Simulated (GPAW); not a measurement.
# YbH3 (Fm-3m) in GPAW: convergence with plane-wave cutoff (eV)

Aim: find how far plane-wave cutoff (eV) must go before the results for YbH3 settle, at LDA. This setting moves, with any that are tied to it; all else stays.

Everything below comes from runs of GPAW 26.7.0. Logs are shortened: lines on timing, memory, paths and dates and some standing lists are left out, and cuts for length are marked. The log counts tension as positive stress, the text compression.

## 1. The crystal as given

It takes space group Fm-3m (No. 225, cubic). Conventional cell: a = 5.210 Å, b = 5.210 Å, c = 5.210 Å, α = 90.00°, β = 90.00°, γ = 90.00°. Around Yb (site symmetry m-3m) lie 8 H at 2.26 Å. H (site symmetry m-3m) has 8 H at 2.26 Å as nearest neighbours. Around H (site symmetry -43m) lie 4 Yb at 2.26 Å and 4 H at 2.26 Å.

The cell comes from a database or a generator and needn't be the stable form of this composition.

## 2. With plane-wave cutoff (eV) 300

File run.py:

```python
from ase.dft.bandgap import bandgap
from ase.io import read, write
from ase.units import GPa
from gpaw import GPAW, PW

atoms = read('POSCAR')
atoms.set_initial_magnetic_moments([1.0, 0.0, 0.0, 0.0])

calc = GPAW(mode=PW(300),
            xc='LDA',
            kpts={'size': (7, 7, 7), 'gamma': True},
            occupations={'name': 'fermi-dirac', 'width': 0.05},
            nbands=29,
            convergence={'density': 1e-05, 'energy': 1e-05},
            maxiter=100,
            txt='gpaw.txt')
atoms.calc = calc
energy = atoms.get_potential_energy()
forces = atoms.get_forces()
stress = atoms.get_stress()
calc.write('gs.gpw')
write('result.traj', atoms)
print(f'Energy: {energy:.6f} eV')
print('Forces (eV/A):')
print(forces.round(4))
print('Stress (GPa):', (stress / GPa).round(3))
print('Moments:', calc.get_magnetic_moments().round(3))
print('Fermi level:', round(calc.get_fermi_level(), 4), 'eV')
print(f'Gap: {bandgap(calc)[0]:.4f} eV, direct: {bandgap(calc, direct=True)[0]:.4f} eV')
```

File POSCAR:

```
YbH3
1.0
    0.0000000000      2.6049710000      2.6049710000
    2.6049710000      0.0000000000      2.6049710000
    2.6049710000      2.6049710000      0.0000000000
Yb H
1 3
Direct
    0.0000000000      0.0000000000      0.0000000000
    0.5000000000      0.5000000000      0.5000000000
    0.2500000000      0.2500000000      0.2500000000
    0.7500000000      0.7500000000      0.7500000000
```

Potentials or basis: the program's PAW data sets (release 1.2.1) made for this functional, pw.

Launch:

```bash
$ OMP_NUM_THREADS=1 python run.py
```

gpaw.txt:

```text
__  _  _
 | _ |_)|_||  |
 |__||  | ||/\| - 26.7.0

Input parameters:
  mode=PW(ecut=300.0),
  convergence={'density': 1e-05, 'energy': 1e-05},
  kpts=MonkhorstPack(size=(7, 7, 7), gamma=True),
  maxiter=100,
  nbands=29,
  occupations=Occupations(name='fermi-dirac', width=0.05),
  xc=XC(name='LDA')

Diagonalizing LCAO Hamiltonian
Converting LCAO to pw mode

                   H

               H

           H

       Yb

Atoms  # Å, Bohr magnetons
|   | symbol |        x |        y |        z |    initial magnetic moments |
|---|--------|----------|----------|----------|-----------------------------|
| 0 |     Yb | 0.000000 | 0.000000 | 0.000000 | ( 0.0000,  0.0000,  1.0000) |
| 1 |      H | 2.604971 | 2.604971 | 2.604971 | ( 0.0000,  0.0000,  0.0000) |
| 2 |      H | 1.302485 | 1.302485 | 1.302485 | ( 0.0000,  0.0000,  0.0000) |
| 3 |      H | 3.907456 | 3.907456 | 3.907456 | ( 0.0000,  0.0000,  0.0000) |

Unit cell  # Å
| periodic |        x |        y |        z |  lengths |    angles |
|----------|----------|----------|----------|----------|-----------|
|      yes | 0.000000 | 2.604971 | 2.604971 | 3.683985 | 60.000000 |
|      yes | 2.604971 | 0.000000 | 2.604971 | 3.683985 | 60.000000 |
|      yes | 2.604971 | 2.604971 | 0.000000 | 3.683985 | 60.000000 |

Number of symmetries: 48
Symmetry operations  # r_c * U_cc + t_c -> r_c
|    | kind |            matrix            |
|----|------|------------------------------|
|  0 |  σ   |  1, 0, 0,  1, 0,-1,  1,-1, 0 |
|  1 |  C2  |  1, 0, 0,  1,-1, 0,  1, 0,-1 |
|  2 |  E   |  1, 0, 0,  0, 1, 0,  0, 0, 1 |
|  3 |  σ   |  1, 0, 0,  0, 0, 1,  0, 1, 0 |
|  4 |  C4  |  1, 0,-1,  1, 0, 0,  1,-1, 0 |
|  5 |  S6  |  1, 0,-1,  1,-1, 0,  1, 0, 0 |
|  6 |  σ   |  1, 0,-1,  0, 1,-1,  0, 0,-1 |
[... 178 lines left out ...]
|iter:   3| |  -16.878553 | -0.73 | -0.93 |  +0.4104|
|iter:   4| |  -13.586544 | -1.23 | -0.78 |  +0.4690|
|iter:   5| |  -13.547294 | -2.87 | -1.49 |  +0.2227|
|iter:   6| |  -13.551989 | -3.84 | -2.05 |  +0.0887|
|iter:   7| |  -13.550683 | -5.15 | -2.29 |  +0.0748|
|iter:   8| |  -13.549151 | -4.67 | -2.37 |  +0.0181|
|iter:   9| |  -13.549050 | -5.59 | -3.01 |  -0.0081|
|iter:  10| |  -13.549111c| -6.78 | -3.09 |  -0.0111|
|iter:  11| |  -13.549197c| -6.47 | -3.28 |  -0.0020|
|iter:  12| |  -13.549209c| -8.11c| -4.16 |  -0.0001|
|iter:  13| |  -13.549209c| -8.56c| -4.87 |  +0.0002|
|iter:  14| |  -13.549207c| -8.09c| -4.90 |  +0.0000|
|iter:  15| |  -13.549207c| -9.80c| -5.94c|  +0.0000|

Converged in 15 steps
Energy contributions relative to reference atoms: (reference = -382386.817073)

Energy contributions:
  Kinetic:         -45.890636
  Coulomb:          39.716829
  Zero:              0.674168
  External:          0.000000
  Xc:               -8.041954
  Entropy:          -0.015228
  Spinorbit:         0.000000
  ----------------------------
  Free energy:     -13.556821
  Extrapolated:    -13.549207

dipole moment: (-24.156429, -24.156429, -24.156429)  # |e|*Ang

Total magnetic moment: (0.000000, 0.000000, 0.000003)

Local magnetic moments
|        x |        y |         z |
|----------|----------|-----------|
| 0.000000 | 0.000000 |  0.000001 |  # Yb   0
| 0.000000 | 0.000000 | -0.000001 |  # H    1
| 0.000000 | 0.000000 |  0.000000 |  # H    2
| 0.000000 | 0.000000 |  0.000000 |  # H    3

Fermi level: 6.205
Eigenvalues  # (at kpt = [0.000, 0.000, 0.000])
| band index |      eig [eV] | occ [0-1] |      eig [eV] | occ [0-1] |
|------------|---------------|-----------|---------------|-----------|
|          0 |       -44.774 |     1.000 |       -44.774 |     1.000 |
|        ... |               |           |               |           |
|          4 |        -2.325 |     1.000 |        -2.325 |     1.000 |
|          5 |         4.860 |     1.000 |         4.860 |     1.000 |
|          6 |         5.738 |     1.000 |         5.738 |     1.000 |
|          7 |         5.738 |     1.000 |         5.738 |     1.000 |
|          8 |         5.738 |     1.000 |         5.738 |     1.000 |
|          9 |         5.929 |     0.996 |         5.929 |     0.996 |
[... 8 lines left out ...]
|         18 |        11.920 |     0.000 |        11.920 |     0.000 |
|         19 |        17.620 |     0.000 |        17.620 |     0.000 |
|        ... |               |           |               |           |
|         28 |        27.903 |     0.000 |        27.903 |     0.000 |

No gap
No difference between direct/indirect transitions

Forces  # eV/Ang
|        x |       y |       z |
|----------|---------|---------|
| -0.00000 | 0.00000 | 0.00000 |  # Yb   0
| -0.00000 | 0.00000 | 0.00000 |  # H    1
|  0.00000 | 0.00000 | 0.00000 |  # H    2
|  0.00000 | 0.00000 | 0.00000 |  # H    3

Stress tensor  # eV/Ang^3
|        x |         y |         z |
|----------|-----------|-----------|
| 0.084241 |  0.000000 |  0.000000 |
| 0.000000 |  0.084241 | -0.000000 |
| 0.000000 | -0.000000 |  0.084241 |

# Writing to gs.gpw (mode='')
```

It took 21 s on 1 thread of Arm Neoverse V1, shared host; peak memory 0.15 GiB.

What came out:

* Free energy: -13.5568 eV
* Pressure: -13.5 GPa
* Band gap on the k mesh: none (metal or under the smearing width)
* Net moment: 0.00 μB per cell

## 3. With plane-wave cutoff (eV) 350

run.py, as its differences from that of step 2:

```diff
@@ -8,3 +8,3 @@
 
-calc = GPAW(mode=PW(300),
+calc = GPAW(mode=PW(350),
             xc='LDA',
```

POSCAR is that of step 2.

Potentials or basis: the program's PAW data sets (release 1.2.1) made for this functional, pw.

Launch:

```bash
$ OMP_NUM_THREADS=1 python run.py
```

It took 22 s on 1 thread of Arm Neoverse V1, shared host; peak memory 0.16 GiB.

Results:

* Free energy: -13.7004 eV
* Pressure: -13.9 GPa
* Band gap on the k mesh: none (metal or under the smearing width)
* Net moment: 0.00 μB per cell

## 4. With plane-wave cutoff (eV) 400

run.py, as its differences from that of step 3:

```diff
@@ -8,3 +8,3 @@
 
-calc = GPAW(mode=PW(350),
+calc = GPAW(mode=PW(400),
             xc='LDA',
```

POSCAR is that of step 3.

Launch:

```bash
$ OMP_NUM_THREADS=1 python run.py
```

Wall time 35 s (1 thread of Arm Neoverse V1, shared host); peak memory 0.16 GiB.

What came out:

```
Free energy            : -13.8537 eV
Pressure               : -14.0 GPa
Band gap on the k mesh : none (metal or under the smearing width)
Net moment             : 0.00 μB per cell
```

## 5. With plane-wave cutoff (eV) 500

run.py, as its differences from that of step 4:

```diff
@@ -8,3 +8,3 @@
 
-calc = GPAW(mode=PW(400),
+calc = GPAW(mode=PW(500),
             xc='LDA',
```

POSCAR is that of step 4.

Launch:

```bash
$ OMP_NUM_THREADS=1 python run.py
```

It took 33 s on 1 thread of Arm Neoverse V1, shared host; peak memory 0.18 GiB.

What came out:

```yaml
Free_energy: -14.0254 eV
Pressure: -11.5 GPa
Band_gap_on_the_k_mesh: none (metal or under the smearing width)
Net_moment: 0.00 μB per cell
```

## 6. With plane-wave cutoff (eV) 600

run.py, as its differences from that of step 5:

```diff
@@ -8,3 +8,3 @@
 
-calc = GPAW(mode=PW(500),
+calc = GPAW(mode=PW(600),
             xc='LDA',
```

POSCAR is that of step 5.

Potentials or basis: the program's PAW data sets (release 1.2.1) made for this functional, pw.

Launch:

```bash
$ OMP_NUM_THREADS=1 python run.py
```

Wall time 52 s (1 thread of Arm Neoverse V1, shared host); peak memory 0.19 GiB.

Results (log left out):

```
Free energy            : -14.0518 eV
Pressure               : -10.9 GPa
Band gap on the k mesh : none (metal or under the smearing width)
Net moment             : 0.00 μB per cell
```

## 7. With plane-wave cutoff (eV) 700

run.py, as its differences from that of step 6:

```diff
@@ -8,3 +8,3 @@
 
-calc = GPAW(mode=PW(600),
+calc = GPAW(mode=PW(700),
             xc='LDA',
```

POSCAR is that of step 6.

Launch:

```bash
$ OMP_NUM_THREADS=1 python run.py
```

It took 64 s on 1 thread of Arm Neoverse V1, shared host; peak memory 0.21 GiB.

It converged, with:

| Quantity | Value |
| --- | --- |
| Free energy | -14.0730 eV |
| Pressure | -11.0 GPa |
| Band gap on the k mesh | none (metal or under the smearing width) |
| Net moment | 0.00 μB per cell |

## 8. With plane-wave cutoff (eV) 800

run.py, as its differences from that of step 7:

```diff
@@ -8,3 +8,3 @@
 
-calc = GPAW(mode=PW(700),
+calc = GPAW(mode=PW(800),
             xc='LDA',
```

POSCAR is that of step 7.

Launch:

```bash
$ OMP_NUM_THREADS=1 python run.py
```

Run time: 63 s. Hardware: 1 thread of Arm Neoverse V1, shared host; peak memory 0.22 GiB.

It converged, with:

```yaml
Free_energy: -14.0849 eV
Pressure: -10.7 GPa
Band_gap_on_the_k_mesh: none (metal or under the smearing width)
Net_moment: 0.00 μB per cell
```

## 9. With plane-wave cutoff (eV) 1000

run.py, as its differences from that of step 8:

```diff
@@ -8,3 +8,3 @@
 
-calc = GPAW(mode=PW(800),
+calc = GPAW(mode=PW(1000),
             xc='LDA',
```

POSCAR is that of step 8.

Potentials or basis: the program's PAW data sets (release 1.2.1) made for this functional, pw.

Launch:

```bash
$ OMP_NUM_THREADS=1 python run.py
```

It took 96 s on 1 thread of Arm Neoverse V1, shared host; peak memory 0.25 GiB.

It converged, with:

```yaml
Free_energy: -14.0890 eV
Pressure: -10.7 GPa
Band_gap_on_the_k_mesh: none (metal or under the smearing width)
Net_moment: 0.00 μB per cell
```

## 10. With plane-wave cutoff (eV) 1200

run.py, as its differences from that of step 9:

```diff
@@ -8,3 +8,3 @@
 
-calc = GPAW(mode=PW(1000),
+calc = GPAW(mode=PW(1200),
             xc='LDA',
```

POSCAR is that of step 9.

Launch:

```bash
$ OMP_NUM_THREADS=1 python run.py
```

Wall time 2.1 min (1 thread of Arm Neoverse V1, shared host); peak memory 0.29 GiB.

The run converged. Its results:

```
Free energy            : -14.0923 eV
Pressure               : -10.6 GPa
Band gap on the k mesh : none (metal or under the smearing width)
Net moment             : 0.00 μB per cell
```

## 11. The series at a glance

```
plane-wave cutoff (eV)  energy less the tightest run, at zero smearing (meV/atom)  pressure (GPa)  SCF cycles  CPU time (s)  peak memory (GiB)
                   300                                                     133.96          -13.50          15            21               0.15
                   350                                                      98.05          -13.90          15            22               0.16
                   400                                                      59.68          -14.01          15            35               0.16
                   500                                                      16.75          -11.53          15            33               0.18
                   600                                                      10.13          -10.90          15            52               0.19
                   700                                                       4.83          -11.00          15            64               0.21
                   800                                                       1.87          -10.67          15            63               0.22
                  1000                                                       0.83          -10.67          15            96               0.25
                  1200                                                       0.00          -10.57          15           130               0.29
```

Against the tightest run, the energy stays within 1 meV/atom from 1000 on; the pressure stays within 0.1 GPa from 1000 on. The tightest run that finished is the yardstick and may itself not be fully converged.

Caveats: one-centre terms of the f shell are cut off; spin-orbit coupling is left out, which moves the levels of the heavy elements; without U or exact exchange the f levels are misplaced, which can close gaps and shift moments and volumes.
